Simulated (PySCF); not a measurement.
**CF3C(O)Cl: geometry, NMR shifts**

What NMR shifts should CF3C(O)Cl (`O=C(Cl)C(F)(F)F`) show?

Programs: PySCF 2.14.0, with density-fitted response routines of our own. Each step states its level of theory. These are calculated values for one molecule in the gas phase, unless marked as measured. Atoms are numbered from 0 throughout.

### 1 The molecule as given

7 atoms, charge 0, multiplicity 1; geometry from: GFN2-xTB. The atoms were then displaced at random by about 0.01 Å, so the start is not that level's minimum.

Bonds of the start (Å): O0–C1 1.17, C1–Cl2 1.71, C1–C3 1.52, C3–F4 1.34, C3–F5 1.34, C3–F6 1.34.

### 2 Optimising the geometry at PBE0-D3(BJ)/def2-SVP

What the job is given:

```
{"job": {"xc": "PBE0", "basis": "def2-SVP", "d3": "d3bj", "grid": 1, "shake": 0.01, "kind": "geom"}, "charge": 0, "multiplicity": 1}
O      1.209060     1.366030    -0.542830
C      0.830940     0.366070    -0.070360
Cl     1.859840    -0.777170     0.680080
C     -0.602440    -0.125600    -0.037780
F     -1.055630    -0.316250     1.209890
F     -0.767190    -1.287630    -0.676020
F     -1.440630     0.745440    -0.612900
```

Command:

```
> OMP_NUM_THREADS=1 python probes_run.py task.json out
```

The driver reads the jobs from task.json and runs them one after another.

**Question.** This job is followed by: GIAO PBE0/pcSseg-0 NMR shielding, non-relativistic, gas phase. What will the session give for the following? point group; rotational constants (main isotopes); 13C shifts against TMS (PBE0/pcSseg-0); 17O shifts against H2O (PBE0/pcSseg-0); 35Cl shifts against HCl (PBE0/pcSseg-0); 19F shifts against CFCl3 (PBE0/pcSseg-0, means over atoms taken as alike).

As calculated:

| quantity | value |
| --- | --- |
| point group | C1 |
| rotational constants (main isotopes) | 3.38, 1.80, 1.48 GHz |
| 13C shifts against TMS (PBE0/pcSseg-0) | 189.5, 137.6 ppm |
| 17O shifts against H2O (PBE0/pcSseg-0) | 688.4 ppm |
| 35Cl shifts against HCl (PBE0/pcSseg-0) | 453 ppm |
| 19F shifts against CFCl3 (PBE0/pcSseg-0, means over atoms taken as alike) | -87.4 ppm |
| measured, and computed on the same scale | F4 δ -75.7, -87.4 ppm |

**Reading.** Relaxing lowered the energy by 0.114 eV in 6 steps; the close pair that moved most is C1–Cl2, from 1.711 to 1.749 Å. At PBE0/pcSseg-0: The largest span, 1180 ppm, is at O0, where the paramagnetic term is -745 ppm. The one measured 19F shift is missed by -11.7 ppm (computed less measured, unscaled). Vibration, temperature and solvent are missing from the calculation, so part of the miss against the measured shifts is not the functional's.

**Sources of the measured values.**

G. Saielli, R. Bini, A. Bagno, Computational 19F NMR. 2. Organic compounds, RSC Adv. 2014, ESI (exp. from Berger-Braun-Kalinowski 1994 and Everett 1995) reports: 19F shift of F4, F5, F6 against CFCl3 (phase not stated) -75.7 ppm.

Wall-clock times with 7 atoms in the input: PBE0/pcSseg-0 NMR shielding, 3.6 s; PBE0-D3(BJ)/def2-SVP geometry optimisation, 21 s. They ran on one thread of Arm Neoverse V2. Each time covers all that its run computed. The hosts were shared with other jobs, which can slow a run.
